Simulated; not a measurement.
# CuI: stress in a strained cell, part 2 of 2

CuI is deformed so: equal xx and yy strain of -3 %. What stress and forces result, by LAPW, PAW and all-electron datasets made for the crystal?

DFT PBE; a database cell (COD). «Crystal datasets» are all-electron PAW datasets made for this crystal.

**5. All-electron PAW on datasets made for the crystal**

input.yaml

```yaml
crystal:
  lattice:
    - [4.1807002141, 0.0, 0.0]
    - [-2.0903501071, 3.620592591, 0.0]
    - [0.0, 0.0, 7.09]
  atoms:
    - { symbol: Cu, position: [0.3333333333, 0.6666666667, 0.0] }
    - { symbol: Cu, position: [0.6666666667, 0.3333333333, 0.5] }
    - { symbol: I, position: [0.3333333333, 0.6666666667, 0.385] }
    - { symbol: I, position: [0.6666666667, 0.3333333333, 0.885] }
kpoints:
  mp_grid: { grid: [11, 11, 6] }
scf:
  occupations: { method: fermi_dirac, width: 0.03 }
hamiltonian:
  xc: pbe
  pseudopotentials: { kind: all_electron, datasets: crystal }
output:
  forces: true
  stress: true
  eigenvalues: true
  efg: { contact_densities: true }
```

Started as:

```console
$ dft run input.yaml --threads 1 --pin off --max-ram 4096MiB --backend cpu --events-out ev --progress --plain --runs-dir out
```

The program printed:

```text
hamiltonian.pseudopotentials.datasets: crystal makes datasets for this crystal and solves the spheres of its atoms anew in each pass: cutoff 220.0 eV, the density's 1320.0 eV; for an error of 0.50 meV an atom under PBE, 2.0 meV for the cell; an energy difference from a run of another recipe may be off by several times the error for the cell, under r2SCAN by more, where some 0.1 meV an atom stays at smaller errors; Cu in spheres of 1.376 Å, 11 of its electrons in bands, 8 on its site; I in spheres of 1.169 Å, 7 of its electrons in bands, 10 on its site; only band paths and densities of states list, in semicore columns, the levels of the semicore shells that are solved separately: 3s of Cu, 3p of Cu, 4d of I
I: output.efg is read without spin–orbit coupling, which moves field gradients at and beside such atoms by some per cent and up to a factor of two; PAW files take it under magnetization.noncollinear and magnetization.spin_orbit
Engine: dft
Pseudopotentials: kind: all_electron
Pseudopotential: Cu, paw, valence charge 19, recommended cutoff 220 eV (normal), Koelling and Harmon's equation, gaussian nucleus
Pseudopotential: I, paw, valence charge 17, recommended cutoff 220 eV (normal), Koelling and Harmon's equation, gaussian nucleus
Functional definition: PBE
  parameter kappa = 0.804
  parameter beta = 0.06672455060314922
  exchange = pbe_x(kappa = kappa, mu = beta*pi^2/3)
  correlation = pbe_c(beta = beta)
Crystal: 4 atoms, lattice volume = 107.319 Å³
Basis set: ecut = 220 eV, 761 PW (Γ), exchange–correlation on 50×50×90 points (8 copies of the dense FFT grid, shifted against one another)
Bands: 22, of which v1, the nominal top of the filled ones, is band 18 counted from 1 (17 counted from 0)
Symmetry: 12 space group operations
Space group: P63mc (ITA 186), of the structure as read, at distance tolerance 4.8e-5 Å
k-points: 64 of 726 (time reversal used)
Non-local potential: Cu, projectors of the file, l = 0: 1, l = 1: 1, l = 2: 2
Non-local potential: I, projectors of the file, l = 0: 1, l = 1: 1
PAW form: soft (Blöchl's): semilocal exchange-correlation on the pseudo side does not see the compensation charge
PAW one-centre angular grid: Cu, 590 points (default); XC on its mesh's 1925 points in the sphere
PAW one-centre angular grid: I, 110 points (default); XC on its mesh's 1805 points in the sphere
Initial density: superposition of atomic densities (neutral atoms: chi_scale 0, normalization atom)
Initial wavefunctions: pseudopotential atomic-orbital guess
Functional: x = pbe(κ = 0.804, μ = 0.2195149727645171), c = pbe(β = 0.06672455060314922)
iter 1 solved again at ethr=1.12e-2 eV; its pass at ethr=1.00e-1 eV (dr2=4.04e0 eV) is discarded
SCF iter   1: F=—  HF=-477353.133942 eV  |F-HF|=—  |Δ(HF+E_count)|=         —  Δρ=4.12e-2  dr2=1.77e0  ethr=1.12e-2  ⟨swp⟩=4.9  Hψ=8880  notcnv=0
preconditioner: auto → Resta (q_TF=auto, 2.274 Å⁻¹)  ε∞=9.7  [insulator: Δε(μ)=0.584 eV  Ē_g=7.291 eV  σ=0.030 eV  W_gap=1.00  n_scr=22 (ndim 8)  ℏωp=21.5 eV  f_vac=0.016  D(μ)=0.00/eV (n_scr^D=0)  ε∞_Penn≈9.7]
SCF iter   2: F=—  HF=-477353.244757 eV  |F-HF|=—  |Δ(HF+E_count)|=   1.11e-1  Δρ=1.44e-2  dr2=2.57e-1  ethr=4.93e-3  ⟨swp⟩=3.9  Hψ=4187  notcnv=0  defer=2
SCF iter   3: F=—  HF=-477352.873146 eV  |F-HF|=—  |Δ(HF+E_count)|=   3.72e-1  Δρ=1.59e-2  dr2=2.44e-1  ethr=7.14e-4  ⟨swp⟩=4.2  Hψ=4592  notcnv=0  defer=4
SCF iter   4: F=—  HF=-477352.817612 eV  |F-HF|=—  |Δ(HF+E_count)|=   5.55e-2  Δρ=5.10e-3  dr2=2.60e-2  ethr=6.77e-4  ⟨swp⟩=2.9  Hψ=2927  notcnv=0  defer=1
iter 5 solved again at ethr=5.22e-6 eV; its pass at ethr=7.23e-5 eV (dr2=1.88e-3 eV) is discarded
SCF iter   5: F=—  HF=-477352.823022 eV  |F-HF|=—  |Δ(HF+E_count)|=   5.41e-3  Δρ=1.12e-3  dr2=1.94e-3  ethr=5.22e-6  ⟨swp⟩=2.3  Hψ=7175  notcnv=0  defer=2
SCF iter   6: F=—  HF=-477352.823945 eV  |F-HF|=—  |Δ(HF+E_count)|=   9.23e-4  Δρ=5.77e-4  dr2=6.45e-4  ethr=5.22e-6  ⟨swp⟩=3.0  Hψ=2674  notcnv=0  defer=2
SCF iter   7: F=—  HF=-477352.824284 eV  |F-HF|=—  |Δ(HF+E_count)|=   3.39e-4  Δρ=2.00e-4  dr2=8.34e-5  ethr=1.79e-6  ⟨swp⟩=3.0  Hψ=2933  notcnv=0  defer=3
SCF iter   8: F=—  HF=-477352.824315 eV  |F-HF|=—  |Δ(HF+E_count)|=   3.17e-5  Δρ=1.27e-4  dr2=1.72e-5  ethr=2.32e-7  ⟨swp⟩=3.9  Hψ=3668  notcnv=0  defer=2
SCF iter   9: F=—  HF=-477352.824340 eV  |F-HF|=—  |Δ(HF+E_count)|=   2.45e-5  Δρ=7.87e-5  dr2=6.81e-6  ethr=4.79e-8  ⟨swp⟩=3.0  Hψ=3338  notcnv=0  defer=1
SCF iter  10: F=—  HF=-477352.824339 eV  |F-HF|=—  |Δ(HF+E_count)|=   8.27e-7  Δρ=2.25e-5  dr2=6.92e-7  ethr=1.89e-8  ⟨swp⟩=3.8  Hψ=3672  notcnv=0  defer=1
SCF iter  11: F=-477352.824339 eV  HF=-477352.824339 eV  |F-HF|=7.86e-8  |Δ(HF+E_count)|=   1.47e-7  Δρ=8.46e-6  dr2=9.13e-8  ethr=1.92e-9  ⟨swp⟩=3.0  Hψ=3316  notcnv=0  defer=1
SCF 1 converged in 11 iterations: F = -477352.824318 eV  dr2 = 9.13e-8
  Residual-converged pass: ⟨swp⟩=4.0  Hψ=4634  notcnv=0  max |occ|·‖R‖ = 6.6e-6 eV (tolerance 6.7e-6 eV)  dr2=8.81e-8  dr2_onsite=9.34e-8  max |Δocc| = 2.1e-13
SCF converged after 11 iterations
Free energy (F): -477352.824318 eV
Harris-Foulkes:  -477352.824318 eV  (|F-HF|=7.86e-8)
Internal energy: -477352.824318 eV  (E = F + TS)
E sigma→0 (E₀):  -477352.824318 eV
Past the cutoff: the bands carry plane waves up to 1.75 times it, of which those up to 1.5 times it add -0.000612 eV an atom, each by itself; the spheres take 0.000598 eV an atom off the energy for waves past 1.75 times it
By the cutoff:   a pressure is off by up to 0.009 GPa (1.2 times the spheres' own share and the shells' term, over an atom's volume, and 0.004 GPa: a bound that held against runs at twice the plane waves)
Past the cutoffs: a stress includes 0.0028 GPa for waves and charges beyond them, in addition to the slope of what the spheres take
In the spheres:  the bands' charges fall short by 1.6e-6 e at most (sound up to 1e-3), those of shells solved beside the bands by 5.4e-7 e (sound up to 5e-4)
Fermi energy:    10.583356 eV
--- Per-component energies (eV) ---
  The terms above E_closure are by the made datasets' own strengths, without shells solved beside the bands.
--- Forces (eV/Å), atoms counted from 1 ---
  atom   1  Cu     0.00000000     0.00000000     0.31244432
  atom   2  Cu    -0.00000000    -0.00000000     0.31244432
  atom   3  I     -0.00000000    -0.00000000    -0.31239387
  atom   4  I      0.00000000     0.00000000    -0.31239387
  max |Σ_I F_I| component: 1.01e-4 eV/Å
--- Stress (GPa, compression-positive) ---
        3.729579       0.000000      -0.000000
        0.000000       3.729579       0.000000
       -0.000000       0.000000       0.024956
  P = ⅓ Tr σ = 2.4947 GPa (24.947 kbar)
  It holds what live shells' own plane waves past their cutoff add
--- PAW observables at the nuclei: V_zz in 10²¹ V/m², potentials from the cell's mean, atoms counted from 1 ---
  atom   1  Cu V_zz =    +1.580756   η = 0.0000   by run symmetry: allowed
            electrostatic potential = -3755.786862 V   contact ρ = 147617.845336 e/Å³
  atom   2  Cu V_zz =    +1.580756   η = 0.0000   by run symmetry: allowed
            electrostatic potential = -3755.786862 V   contact ρ = 147617.845336 e/Å³
  atom   3  I  V_zz =    -1.062678   η = 0.0000   by run symmetry: allowed
            electrostatic potential = -8888.247439 V   contact ρ = 1603727.972134 e/Å³
  atom   4  I  V_zz =    -1.062678   η = 0.0000   by run symmetry: allowed
            electrostatic potential = -8888.247439 V   contact ρ = 1603727.972134 e/Å³
--- Band table (eV; the first three rows and the last of 64) ---
  k-point 0: bands = ["-4.3556", "-3.8196", "4.1732", "5.9843", "5.9843", "6.0097", "6.0097", "6.1754", "7.8151", "7.8151", "7.9236", "7.9236", "7.9958", "9.3067", "9.3067", "9.6732", "9.9444", "9.9444", "11.1850", "12.0173"]
  k-point 1: bands = ["-4.3235", "-3.8601", "4.2969", "5.9850", "5.9850", "6.0069", "6.0069", "6.0299", "7.8241", "7.8241", "7.9184", "7.9184", "8.0518", "9.3442", "9.3442", "9.3500", "9.8960", "9.8960", "11.6118", "12.0621"]
  k-point 2: bands = ["-4.2335", "-3.9668", "4.6406", "5.6393", "5.9875", "5.9875", "6.0002", "6.0002", "7.8477", "7.8477", "7.9025", "7.9025", "8.2169", "8.8681", "9.4502", "9.4502", "9.7682", "9.7682", "12.1862", "12.1972"]
  k-point 63: bands = ["-3.5700", "-3.5700", "4.2953", "4.2953", "5.2389", "5.2389", "6.2129", "6.2129", "7.7287", "7.7287", "7.9335", "7.9335", "8.0614", "8.0614", "8.2249", "8.2249", "8.6861", "8.6861", "13.0403", "13.0403"]
```

Wall time 39 s (1 thread of Intel Xeon Platinum 8488C (Sapphire Rapids), shared host); peak memory 1 GiB.

In short: pressure 2.49 GPa; gap on the k mesh 1.24 eV; largest force 0.312 eV/Å; Vzz Cu1 1.58 (η = 0.00), I3 -1.06 (η = 0.00) (10²¹ V/m²).

**6. Side by side**

Stress (GPa, compression positive):

```
          method    xx    yy    zz    yz    xz    xy
            LAPW  3.73  3.73  0.03  0.00  0.00  0.00
             PAW  3.72  3.72  0.01  0.00  0.00  0.00
crystal datasets  3.73  3.73  0.02  0.00  0.00  0.00
```

Forces (eV/Å):

```
atom  LAPW x  LAPW y  LAPW z  PAW x  PAW y   PAW z  crystal datasets x  crystal datasets y  crystal datasets z
 Cu1   0.000   0.000   0.312  0.000  0.000   0.312               0.000               0.000               0.312
 Cu2   0.000   0.000   0.312  0.000  0.000   0.312               0.000               0.000               0.312
  I3   0.000   0.000  -0.312  0.000  0.000  -0.312               0.000               0.000              -0.312
  I4   0.000   0.000  -0.312  0.000  0.000  -0.312               0.000               0.000              -0.312
```

```
          method  pressure (GPa)  gap on the k mesh (eV)  largest force (eV/Å)  Vzz Cu1 (10²¹ V/m²)  Vzz I3 (10²¹ V/m²)  SCF cycles, all passes
            LAPW            2.50                    1.24                 0.312                    –                   –                      11
             PAW            2.48                    1.24                 0.312                 1.60               -1.06                       8
crystal datasets            2.49                    1.24                 0.312                 1.58               -1.06                      11
```

**7. Outcome**

The summary covers parts 1 to 2.

```
                                 quantity                                           value
                                 pressure  LAPW 2.50, PAW 2.48, crystal datasets 2.49 GPa
largest shear or deviatoric stress (LAPW)                                        2.47 GPa
```

**Reading.** The largest part of the stress beyond the pressure is 2.47 GPa in size, in the zz component; the atoms are carried along and not relaxed. No run of the undeformed cell stands beside it, so the pressure holds what the given cell had before the change. PAW: stress within 0.01 GPa of LAPW, forces within 1 meV/Å. Crystal datasets: stress within 0.01 GPa of LAPW, forces within 1 meV/Å. Spin-orbit coupling is left out, though the cell holds I; in elements this heavy it can shift bands and gaps by tenths of an eV.

The gaps are Kohn-Sham values of a semilocal functional, not quasiparticle or optical gaps. Such gaps usually fall short of the measured ones; spin-orbit coupling, left out here, narrows gaps with I, so the two errors partly cancel.
